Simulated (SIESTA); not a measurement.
**MoRh under changes of volume**

One of the cells (15.015 Å³/atom); the others are scaled copies at fixed shape and fractional positions:

```
Rh Mo
1.0
     2.79543    0.00000    0.00000
    -1.39772    2.42092    0.00000
     0.00000    0.00000    4.43737
Rh Mo
1 1
Direct
  0.33333 0.66667 0.00000
  0.00000 0.00000 0.50000
```

The cell comes from a database or a generator and needn't be the stable form of this composition.

- Program: SIESTA 5.4.2
- Functional: PBEsol
- Potentials or basis: PseudoDojo 0.4 standard (PBEsol files)
- Basis: DZP (energy shift 0.003 Ry; two zetas on semicore shells)
- Grid cutoff: 800 Ry
- Energy shift: 0.003 Ry
- k mesh: 11 × 11 × 6
- Occupations: fermi-dirac, width 0.05 eV
- Spin: no spin polarisation

| volume (Å³/atom) | energy over the lowest point (meV/atom) | pressure (GPa) |
| --- | --- | --- |
| 14.114 | 8.61 | 8.1 |
| 14.414 | 0.00 | 1.4 |
| 14.715 | 3.17 | -4.5 |
| 15.015 | 16.86 | -9.8 |
| 15.315 | 39.71 | -14.4 |
| 15.616 | 70.68 | -18.5 |
| 15.916 | ? | ? |

**Question.** What does the run at 15.916 Å³/atom give?

**Answer.** Energy over the lowest point 108.95 meV/atom; pressure -22.1 GPa.

Worked out: A Birch-Murnaghan fit of order 3 (a polynomial in V^(-2/3)) to the other rows has its minimum at 14.48 Å³/atom with B0 = V·E''(V) = 297 GPa and B' = 5.2 at fixed shape and positions, which overstates the stiffness. It gives 108.67 meV/atom at 15.916 Å³/atom, against the run's 108.95, and -dE/dV = -22.0 GPa, against -22.1.

Energies are extrapolated to zero smearing.

Caveats: the basis of atomic orbitals isn't converged, which shifts pressures, moduli and gaps.

Run times: 7 timed runs behind this (PBEsol single point; inputs of 2 atoms) needed 93 s to 1.9 min of wall time each (median 98 s), on one thread of Arm Neoverse V2. Launch command of the longest: `siesta < MoRh.fdf > MoRh.out 2>&1`. The hosts were shared, so the times are rough.
